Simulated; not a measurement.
# MgAs (quartet): correlated methods under varied settings at distance As1–Mg2 = 3.611 Å, part 2 of 2

Gaussian basis; the settings change from run to run. The steps go on from the part before.

### Step 7. BCCD on UHF/STO-3G

The input, in.yaml:

```yaml
crystal:
  periodic: [false, false, false]
  atoms:
    - {symbol: As, position_ang: [0.000000, 0.000000, 0.000000]}
    - {symbol: Mg, position_ang: [0.000000, 0.000000, 3.611000]}
basis:
  gaussian: {orbitals: STO-3G}
magnetization: {spin_polarized: true, initial_magnetization: 3}
correlation: {method: bccd, electrons: outside_noble_gas}
accuracy: high
```

Launch:

```sh
$ dft run in.yaml --threads 1 --pin off --events-out ev --progress --plain --max-ram 2393MiB
```

Standard output:

```text
Functional definition: HF
  name "HF"
  cite "Fock, Z. Phys. 61, 126 (1930) doi:10.1007/BF01340294"
  parent pbe
  exchange = exact_x
  correlation = 0
335 factors; integrals over basis functions are off by at most 6.9e-9 eV
mean field evaluation 1: about -65477.1142 eV, gradient 4.5e0 eV
mean field evaluation 2: about -65477.1300 eV, gradient 4.5e0 eV
mean field evaluation 4: about -65477.9754 eV, gradient 1.3e0 eV
mean field evaluation 8: about -65478.0579 eV, gradient 4.4e-3 eV
mean field evaluation 16: about -65478.0403 eV, gradient 2.1e-1 eV
mean field evaluation 32: about -65474.2446 eV, gradient 3.5e-3 eV
mean field -65478.05793776 eV, -2406.2742465910 hartree, gradient 2.6e-8 eV, S^2 3.755891; 1 other end points of the search recorded, 0 dependent functions left out
19 core orbitals not correlated: weight in the atoms' cores, before any rotation towards them, 1.000 or more for the frozen orbitals, at most 0.000 for the correlated occupied ones
reference -65478.05793776 eV, -2406.2742465910 hartree; 5, 2 occupied and 3, 6 virtual orbitals, 335 factors
second order -0.54190459 eV of doubles, -0.00000000 eV of singles
cycle   1  -0.78401612 eV  change   -2.4e-1 eV  update   5.8e-2
cycle   2  -0.96652588 eV  change   -1.8e-1 eV  update   2.7e-2
cycle   3  -0.96073686 eV  change    5.8e-3 eV  update   6.0e-3
cycle   4  -0.96852939 eV  change   -7.8e-3 eV  update   2.2e-3
cycle   5  -0.96470706 eV  change    3.8e-3 eV  update   7.9e-4
cycle   6  -0.96464779 eV  change    5.9e-5 eV  update   1.2e-4
cycle   7  -0.96503554 eV  change   -3.9e-4 eV  update   6.9e-5
cycle   8  -0.96477123 eV  change    2.6e-4 eV  update   5.4e-5
cycle   9  -0.96479318 eV  change   -2.2e-5 eV  update   1.1e-5
cycle  10  -0.96480740 eV  change   -1.4e-5 eV  update   2.7e-6
cycle  11  -0.96480482 eV  change    2.6e-6 eV  update   1.3e-6
cycle  12  -0.96480502 eV  change   -2.0e-7 eV  update   3.9e-7
cycle  13  -0.96480491 eV  change    1.1e-7 eV  update   1.4e-7
cycle  14  -0.96480505 eV  change   -1.3e-7 eV  update   3.5e-8
cycle  15  -0.96480502 eV  change    2.7e-8 eV  update   1.0e-8
cycle  16  -0.96480547 eV  change   -4.5e-7 eV  update   1.1e-7
cycle  17  -0.96480579 eV  change   -3.2e-7 eV  update   5.0e-8
cycle  18  -0.96480577 eV  change    1.8e-8 eV  update   5.9e-9
cycle  19  -0.96480577 eV  change   -1.8e-9 eV  update   2.3e-9
cycle  20  -0.96480577 eV  change   8.0e-10 eV  update   1.3e-9
cycle  21  -0.96480577 eV  change   8.1e-12 eV  update  5.9e-10
Total energy: -65479.02274353 eV, -2406.3097025491 hartree
```

It took 1.7 s on 1 thread of Intel Xeon at 2.50GHz, shared host.

From the report: ⟨S²⟩ of the determinant 3.756 (pure quartet: 3.75); correlation -0.9648 eV; largest double amplitude 0.13.

### Step 8. MRCISD+Q(3,6)/cc-pVDZ

The input, in.yaml:

```yaml
crystal:
  periodic: [false, false, false]
  atoms:
    - {symbol: As, position_ang: [0.000000, 0.000000, 0.000000]}
    - {symbol: Mg, position_ang: [0.000000, 0.000000, 3.611000]}
basis:
  gaussian: {orbitals: cc-pVDZ}
magnetization: {spin_polarized: false, initial_magnetization: 3}
correlation: {method: fic_mrcisd_q, electrons: outside_noble_gas, active_space: {window: {electrons: 3, orbitals: 6}}}
```

Launched as before.

Standard output:

```text
Functional definition: HF
  name "HF"
  cite "Fock, Z. Phys. 61, 126 (1930) doi:10.1007/BF01340294"
  parent pbe
  exchange = exact_x
  correlation = 0
493 factors; integrals over basis functions are off by at most 5.7e-4 eV
mean field evaluation 1: about -66225.8450 eV, gradient 3.4e0 eV
mean field evaluation 2: about -66225.8497 eV, gradient 3.4e0 eV
mean field evaluation 4: about -66226.2697 eV, gradient 5.7e-1 eV
mean field evaluation 8: about -66226.2744 eV, gradient 6.4e-2 eV
mean field -66226.27445794 eV, -2433.7706965482 hartree, gradient 1.3e-6 eV, S^2 3.750000; 0 other end points of the search recorded, 0 dependent functions left out
reference -66226.27445794 eV, -2433.7706965482 hartree; 24, 21 occupied and 21, 24 virtual orbitals, 493 factors
state -66226.45315007 eV, -2433.7772633627 hartree
contracted CI cycle   1: correlation 0.00000000 eV, 0.0000000000 hartree, residual 9.20e0 eV
contracted CI cycle   2: correlation -2.44411735 eV, -0.0898196561 hartree, residual 1.69e0 eV
contracted CI cycle   3: correlation -2.54401163 eV, -0.0934907032 hartree, residual 5.20e-1 eV
contracted CI cycle   4: correlation -2.55411489 eV, -0.0938619911 hartree, residual 1.75e-1 eV
contracted CI cycle   5: correlation -2.55523606 eV, -0.0939031931 hartree, residual 5.77e-2 eV
contracted CI cycle   6: correlation -2.55538928 eV, -0.0939088239 hartree, residual 2.52e-2 eV
contracted CI cycle   7: correlation -2.55542396 eV, -0.0939100983 hartree, residual 1.13e-2 eV
contracted CI cycle   8: correlation -2.55542802 eV, -0.0939102476 hartree, residual 2.96e-3 eV
contracted CI cycle   9: correlation -2.55542830 eV, -0.0939102579 hartree, residual 8.57e-4 eV
state -66226.45315007 eV, -2433.7772633627 hartree; corrected -66229.28034665 eV, -2433.8811609207 hartree
Total energy: -66229.28034665 eV, -2433.8811609207 hartree
```

It took 7 s on 1 thread of Intel Xeon at 2.50GHz, shared host.

From the report: 8 determinants; active occupations 1.00, 1.00, 1.00, 0.00, 0.00, 0.00.

### Step 9. MP2 on UHF/6-31G

The input, in.yaml:

```yaml
crystal:
  periodic: [false, false, false]
  atoms:
    - {symbol: As, position_ang: [0.000000, 0.000000, 0.000000]}
    - {symbol: Mg, position_ang: [0.000000, 0.000000, 3.611000]}
basis:
  gaussian: {orbitals: 6-31G}
magnetization: {spin_polarized: true, initial_magnetization: 3}
correlation: {method: mp2, electrons: outside_noble_gas}
scf: {lower_state_search: off}
output: {forces: true}
```

Launched as before.

Standard output:

```text
Functional definition: HF
  name "HF"
  cite "Fock, Z. Phys. 61, 126 (1930) doi:10.1007/BF01340294"
  parent pbe
  exchange = exact_x
  correlation = 0
these checks for a lower state are left out or cut short: starts, cluster_reference, orbital_swaps, neighbouring_geometries, increment
382 factors; integrals over basis functions are off by at most 4.4e-4 eV
mean field evaluation 1: about -66217.2816 eV, gradient 3.7e0 eV
mean field evaluation 2: about -66217.2847 eV, gradient 3.7e0 eV
mean field evaluation 4: about -66217.5846 eV, gradient 9.4e-1 eV
mean field evaluation 8: about -66217.6282 eV, gradient 8.2e-2 eV
mean field -66217.62845324 eV, -2433.4529617358 hartree, gradient 8.2e-7 eV, S^2 3.852187; 0 other end points of the search recorded, 0 dependent functions left out
19 core orbitals not correlated: weight in the atoms' cores, before any rotation towards them, 1.000 or more for the frozen orbitals, at most 0.000 for the correlated occupied ones
reference -66217.62845324 eV, -2433.4529617358 hartree; 5, 2 occupied and 18, 21 virtual orbitals, 382 factors
second order -0.87298878 eV of doubles, -0.00000000 eV of singles
the calculation of the forces begins
mean field evaluation 16: about -66217.6217 eV, gradient 5.5e-2 eV
Total energy: -66218.50144202 eV, -2433.4850434817 hartree
Atom 0 at     0.000000     0.000000     0.000000 Å, force    -0.000000    -0.000000    -0.052701 eV/Å
Atom 1 at     0.000000     0.000000     3.611000 Å, force     0.000000     0.000000     0.052701 eV/Å
Dipole moment:     0.000000     0.000000     0.014557 e Å
Checks for a lower state left out: starts, cluster_reference, orbital_swaps, neighbouring_geometries, increment
```

Wall time 2.5 s (1 thread of Intel Xeon at 2.50GHz, shared host).

From the report: ⟨S²⟩ of the determinant 3.852 (pure quartet: 3.75).

### Step 10. NEVPT2(3,5)/6-31G

The input, in.yaml:

```yaml
crystal:
  periodic: [false, false, false]
  atoms:
    - {symbol: As, position_ang: [0.000000, 0.000000, 0.000000]}
    - {symbol: Mg, position_ang: [0.000000, 0.000000, 3.611000]}
basis:
  gaussian: {orbitals: 6-31G}
magnetization: {spin_polarized: false, initial_magnetization: 3}
correlation: {method: sc_nevpt2, electrons: valence, active_space: {window: {electrons: 3, orbitals: 5}, states: [{multiplicity: 4, weights: [1, 1]}], root: 1}}
accuracy: high
```

The command is unchanged.

Standard output:

```text
Functional definition: HF
  name "HF"
  cite "Fock, Z. Phys. 61, 126 (1930) doi:10.1007/BF01340294"
  parent pbe
  exchange = exact_x
  correlation = 0
658 factors; integrals over basis functions are off by at most 4.2e-9 eV
mean field evaluation 1: about -66217.0501 eV, gradient 3.4e0 eV
mean field evaluation 2: about -66217.0548 eV, gradient 3.4e0 eV
mean field evaluation 4: about -66217.5381 eV, gradient 6.0e-1 eV
mean field evaluation 8: about -66217.5459 eV, gradient 7.7e-4 eV
mean field -66217.54591509 eV, -2433.4499285148 hartree, gradient 1.2e-8 eV, S^2 3.750000; 0 other end points of the search recorded, 0 dependent functions left out
reference -66217.54591509 eV, -2433.4499285148 hartree; 24, 21 occupied and 18, 21 virtual orbitals, 658 factors
state -66216.80847780 eV, -2433.4228281945 hartree
state -66213.57128920 eV, -2433.3038637076 hartree
state -66216.80847780 eV, -2433.4228281945 hartree; corrected -66222.24490370 eV, -2433.6226131611 hartree
state -66213.57128920 eV, -2433.3038637076 hartree; corrected -66218.95868662 eV, -2433.5018469108 hartree
Total energy: -66218.95868662 eV, -2433.5018469108 hartree
```

It took 8 s on 1 thread of Intel Xeon at 2.50GHz, shared host.

From the report: 6 determinants; active occupations (of the averaged states) 1.00, 1.00, 0.50, 0.50, 0.00.

### Step 11. All runs side by side

Where basis and cores are those of an earlier UCCSDT(Q)/cc-pVTZ run (-66231.8752 eV), and the state is the same kind, the miss against it is given. † marks a result that the program doubts.

```
                                           level         correlated  functions  energy (eV)  from UCCSDT(Q) (meV)    time
                                       HF/STO-3G                            27  -65478.0477                        0.58 s
                           CASCI(3,4)/def2-SVP †                            50  -66217.4767                         1.9 s
                          MP2 on UHF/aug-cc-pVDZ  outside noble gas         63  -66228.5993                           6 s
            CCSD(T)/cc-pVTZ (on r2SCAN orbitals)  outside noble gas         77  -66231.6115                 263.7   9.5 s
                          CCSD(T) on UHF/cc-pVTZ  outside noble gas         77  -66231.8490                  26.2   4.5 s
                              BCCD on UHF/STO-3G  outside noble gas         27  -65479.0227                         1.7 s
                           MRCISD+Q(3,6)/cc-pVDZ  outside noble gas         45  -66229.2803                           7 s
                                MP2 on UHF/6-31G  outside noble gas         42  -66218.5014                         2.5 s
NEVPT2(3,5)/6-31G (excited root 1 of an average)            valence         42  -66218.9587                           8 s
```

### Step 12. What came out

What follows sums up all 2 parts.

| quantity | value |
| --- | --- |
| runs | 9 |
| quickest | HF/STO-3G, 0.58 s |
| slowest | CCSD(T)/cc-pVTZ (on r2SCAN orbitals), 9.5 s |

**Reading.** Total energies in different bases, with other cores or another treatment of relativity can't be set against each other. CCSD(T)/cc-pVTZ (on r2SCAN orbitals) took 16 times as long as HF/STO-3G; the jobs differ in more than the method. Among the correlated runs with a miss given, it spans +26 to +264 meV. Cores frozen from Kohn-Sham orbitals shift the total energy.
